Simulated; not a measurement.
**FH₄SbSi (SMILES F[SiH2][SbH2]): functionals against CCSD(T) at one geometry**

A test off equilibrium: a structure displaced at random from a GFN2-xTB minimum is computed at several levels, and each is set against CCSD(T).

The runs use an electronic-structure code, Gaussian basis; single points in def2-TZVPP.

Correlated methods freeze the cores. Filled d shells of the heavier atoms are correlated. Core potentials replace the inner electrons past krypton, and spin-orbit coupling is left out.

### Step 1. The starting structure

SMILES `F[SiH2][SbH2]`, 7 atoms, charge 0, spin multiplicity 1.

Atoms are counted from 1 here; the program's logs count them from 0.

Bond lengths: F1–Si2 1.637 Å, Si2–Sb3 2.540 Å, Si2–H4 1.460 Å, Si2–H5 1.483 Å, Sb3–H6 1.656 Å, Sb3–H7 1.702 Å. Angles: F1–Si2–Sb3 103.2°, F1–Si2–H4 104.2°, F1–Si2–H5 101.4°, Sb3–Si2–H4 122.2°, Sb3–Si2–H5 114.8°, H4–Si2–H5 108.2°, Si2–Sb3–H6 88.6°, Si2–Sb3–H7 90.2°, H6–Sb3–H7 89.4°.

As a file:

```mol
FH4SbSi
  3D, bonds by distance, orders not assigned

  7  6  0  0  0  0  0  0  0  0999 V2000
   -1.9193    0.9163   -0.3245 F   0  0
   -0.6739   -0.1279   -0.5212 Si  0  0
    1.2170    0.9791    0.7631 Sb  0  0
   -1.2273   -1.4211   -0.1308 H   0  0
   -0.5140   -0.1172   -1.9958 H   0  0
    0.8362    0.0257    2.0629 H   0  0
    2.2947   -0.2221    0.2218 H   0  0
  1  2  8  0
  2  3  8  0
  2  4  8  0
  2  5  8  0
  3  6  8  0
  3  7  8  0
M  END
```

### Step 2. CCSD(T)/def2-TZVPP

run/in.yaml

```yaml
crystal:
  periodic: [false, false, false]
  atoms:
    - {symbol: F, position_ang: [-1.919300, 0.916300, -0.324500]}
    - {symbol: Si, position_ang: [-0.673900, -0.127900, -0.521200]}
    - {symbol: Sb, position_ang: [1.217000, 0.979100, 0.763100]}
    - {symbol: H, position_ang: [-1.227300, -1.421100, -0.130800]}
    - {symbol: H, position_ang: [-0.514000, -0.117200, -1.995800]}
    - {symbol: H, position_ang: [0.836200, 0.025700, 2.062900]}
    - {symbol: H, position_ang: [2.294700, -0.222100, 0.221800]}
basis:
  gaussian: {orbitals: def2-TZVPP}
correlation: {method: ccsd_t}
output: {forces: true}
```

The command line of these runs was not kept.

What it wrote, shortened:

```text
Functional definition: HF
  name "HF"
  cite "Fock, Z. Phys. 61, 126 (1930) doi:10.1007/BF01340294"
  parent pbe
[...]
1208 factors; integrals over basis functions are off by at most 9.3e-4 eV
[...]
mean field -17144.93857255 eV, -630.0648712846 hartree, gradient 1.8e-6 eV, S^2 0.000000; 0 other end points of the search recorded, 0 dependent functions left out
10 core orbitals not correlated: weight in the atoms' cores, before any rotation towards them, 1.000 or more for the frozen orbitals, at most 0.000 for the correlated occupied ones
reference -17144.93857255 eV, -630.0648712846 hartree; 15, 15 occupied and 154, 154 virtual orbitals, 1208 factors
second order -19.96873334 eV of doubles, -0.00000000 eV of singles
cycle   1  -19.88833347 eV  change    8.0e-2 eV  update   1.0e-1
[...]
cycle  11  -20.48326100 eV  change    8.5e-6 eV  update   3.0e-6
perturbative correction -0.59891163 eV, -0.0220095963 hartree
[...]
working
working
working
Total energy: -17166.02074518 eV, -630.8396268385 hartree
Atom 0 at    -1.919300     0.916300    -0.324500 Å, force     0.414519    -0.364427     0.137650 eV/Å
Atom 1 at    -0.673900    -0.127900    -0.521200 Å, force    -1.250429     1.045444    -0.654246 eV/Å
Atom 2 at     1.217000     0.979100     0.763100 Å, force     0.355355     0.082466    -0.431593 eV/Å
Atom 3 at    -1.227300    -1.421100    -0.130800 Å, force     0.186697    -0.388377     0.269347 eV/Å
Atom 4 at    -0.514000    -0.117200    -1.995800 Å, force     0.379398    -0.154483     0.077643 eV/Å
Atom 5 at     0.836200     0.025700     2.062900 Å, force    -0.137580    -0.286409     0.634937 eV/Å
Atom 6 at     2.294700    -0.222100     0.221800 Å, force     0.052039     0.065787    -0.033739 eV/Å
Dipole moment:     0.321614    -0.129908     0.055260 e Å
```

It took 3.8 min on 4 threads, shared host; peak memory 3.5 GiB.

### Step 3. PBE0-D4/def2-TZVPP

run/in.yaml, as its differences from that of step 2:

```diff
@@ -12,3 +12,3 @@
   gaussian: {orbitals: def2-TZVPP}
-correlation: {method: ccsd_t}
-output: {forces: true}
+hamiltonian: {xc: pbe0, dispersion: d4}
+output: {forces: true, orbitals: {seedname: orbitals}}
```

The log in run was not kept; the run's report gives a total energy of -17194.442116 eV.

Wall time 2 s (4 threads, shared host); peak memory 0.39 GiB.

### Step 4. wB97M-V/def2-TZVPP

run/in.yaml, as its differences from that of step 3:

```diff
@@ -12,3 +12,3 @@
   gaussian: {orbitals: def2-TZVPP}
-hamiltonian: {xc: pbe0, dispersion: d4}
-output: {forces: true, orbitals: {seedname: orbitals}}
+hamiltonian: {xc: {name: wB97M-V}}
+output: {forces: true}
```

The log in run was not kept; the run's report gives a total energy of -17197.546112 eV.

Wall time 6 s (4 threads, shared host); peak memory 0.51 GiB.

### Step 5. r2SCAN-D4/def2-TZVPP

run/in.yaml, as its differences from that of step 4:

```diff
@@ -12,3 +12,3 @@
   gaussian: {orbitals: def2-TZVPP}
-hamiltonian: {xc: {name: wB97M-V}}
+hamiltonian: {xc: r2scan, dispersion: d4}
 output: {forces: true}
```

The log in run was not kept; the run's report gives a total energy of -17200.890420 eV.

Wall time 2.6 s (4 threads, shared host); peak memory 0.22 GiB.

### Step 6. PBE-D4/def2-TZVPP

run/in.yaml, as its differences from that of step 5:

```diff
@@ -12,3 +12,3 @@
   gaussian: {orbitals: def2-TZVPP}
-hamiltonian: {xc: r2scan, dispersion: d4}
+hamiltonian: {xc: pbe, dispersion: d4}
 output: {forces: true}
```

The log in run was not kept; the run's report gives a total energy of -17193.290041 eV.

It took 1.2 s on 4 threads, shared host; peak memory 0.19 GiB.

### Step 7. wB97X-V/def2-TZVPP

run/in.yaml, as its differences from that of step 6:

```diff
@@ -12,3 +12,3 @@
   gaussian: {orbitals: def2-TZVPP}
-hamiltonian: {xc: pbe, dispersion: d4}
+hamiltonian: {xc: {name: wB97X-V}}
 output: {forces: true}
```

What it wrote, shortened:

```text
Functional definition: wB97X-V
  name "wB97X-V"
  cite "Mardirossian & Head-Gordon, Phys. Chem. Chem. Phys. 16, 9904 (2014) doi:10.1039/C3CP54374A"
  cite "Becke, J. Chem. Phys. 107, 8554 (1997) doi:10.1063/1.475007"
  cite "Vydrov & Van Voorhis, J. Chem. Phys. 133, 244103 (2010) doi:10.1063/1.3521275"
[...]
      + integral(e_c_pw_opposite_spin*poly(b97_u_opposite, cos0, cos1)) + vv10(b, c)
1119 factors; their error is unknown
244 factors; integrals over basis functions are off by at most 1.1e-5 eV
[...]
mean field -17197.46886162 eV, -631.9953238014 hartree, gradient 5.5e-5 eV, S^2 0.000000; 0 other end points of the search recorded, 0 dependent functions left out
[...]
reference -17197.46885949 eV, -631.9953237233 hartree; 25, 25 occupied and 154, 154 virtual orbitals, 1119 factors
Total energy: -17197.46885949 eV, -631.9953237233 hartree
Atom 0 at    -1.919300     0.916300    -0.324500 Å, force     0.308838    -0.274144     0.156461 eV/Å
Atom 1 at    -0.673900    -0.127900    -0.521200 Å, force    -1.070221     1.068884    -0.610193 eV/Å
Atom 2 at     1.217000     0.979100     0.763100 Å, force     0.270264     0.045771    -0.494930 eV/Å
Atom 3 at    -1.227300    -1.421100    -0.130800 Å, force     0.168183    -0.449886     0.300100 eV/Å
Atom 4 at    -0.514000    -0.117200    -1.995800 Å, force     0.380151    -0.153548     0.007094 eV/Å
Atom 5 at     0.836200     0.025700     2.062900 Å, force    -0.146519    -0.293954     0.691075 eV/Å
Atom 6 at     2.294700    -0.222100     0.221800 Å, force     0.089304     0.056877    -0.049607 eV/Å
Dipole moment:     0.318226    -0.131454     0.053040 e Å
```

It took 5.5 s on 4 threads, shared host; peak memory 0.5 GiB.

### Step 8. BLYP-D4/def2-TZVPP

run/in.yaml, as its differences from that of step 7:

```diff
@@ -12,3 +12,3 @@
   gaussian: {orbitals: def2-TZVPP}
-hamiltonian: {xc: {name: wB97X-V}}
+hamiltonian: {xc: {name: BLYP}, dispersion: d4}
 output: {forces: true}
```

The log in run was not kept; the run's report gives a total energy of -17198.658329 eV.

Run time: 1.3 s. Hardware: 4 threads, shared host; peak memory 0.2 GiB.

### Step 9. Side by side

```
   method  RMS force component (eV/Å)  RMS error against CCSD(T) (eV/Å)  angle to CCSD(T) forces (°)  dipole (D)
  CCSD(T)                       0.472                         reference                    reference        1.69
  PBE0-D4                       0.484                             0.084                          9.9        1.69
  wB97M-V                       0.428                             0.065                          6.1        1.66
r2SCAN-D4                       0.480                             0.088                         10.5        1.62
   PBE-D4                       0.460                             0.269                         33.5        1.58
  wB97X-V                       0.451                             0.063                          7.3        1.67
  BLYP-D4                       0.477                             0.309                         38.0        1.58
```

Energy less the free neutral atoms in their ground states at the same level (atoms from separate runs):

```
      method                    rung  energy less atoms (kJ/mol)  from CCSD(T) (kJ/mol)
      PBE-D4                     GGA                     -1953.0                  -48.9
     BLYP-D4                     GGA                     -1961.5                  -57.4
   r2SCAN-D4                meta-GGA                     -1948.9                  -44.8
     PBE0-D4                  hybrid                     -1920.5                  -16.4
     wB97X-V  range-separated hybrid                     -1985.9                  -81.8
     wB97M-V  range-separated hybrid                     -1955.0                  -50.9
Hartree-Fock            wavefunction                     -1380.3                 +523.8
         MP2            wavefunction                     -1891.1                  +13.0
        CCSD            wavefunction                     -1877.8                  +26.3
     CCSD(T)            wavefunction                     -1904.1                      0
```

What each level took, beside its miss in the forces (shared host):

```
   method     time  RMS force error (eV/Å)
  CCSD(T)  3.8 min                       0
  PBE0-D4      2 s                   0.084
  wB97M-V      6 s                   0.065
r2SCAN-D4    2.6 s                   0.088
   PBE-D4    1.2 s                   0.269
  wB97X-V    5.5 s                   0.063
  BLYP-D4    1.3 s                   0.309
```

### Step 10. Results

```
                                  quantity                                                                                           value
energy less free atoms, CCSD(T)/def2-TZVPP                                                                                  -1904.1 kJ/mol
                       RMS force component                                                            0.428 to 0.484 eV/Å over the methods
                           RMS force error  PBE0-D4 0.084, wB97M-V 0.065, r2SCAN-D4 0.088, PBE-D4 0.269, wB97X-V 0.063, BLYP-D4 0.309 eV/Å
                    HOMO and LUMO, PBE0-D4                                                                              -7.65 and -0.92 eV
                             T1 diagnostic                                                                                           0.013
```

In words: Against CCSD(T) the functionals' energies less atoms differ by -81.8 to -16.4 kJ/mol, PBE-D4 by -48.9 kJ/mol. A larger basis would deepen the CCSD(T) value, while the functionals are nearly converged already, so the order here is not reliable. For forces wB97X-V does best and BLYP-D4 worst. Frozen-core CCSD(T) forces in triple zeta carry basis errors of their own, and this is one geometry, so small gaps rank nothing.
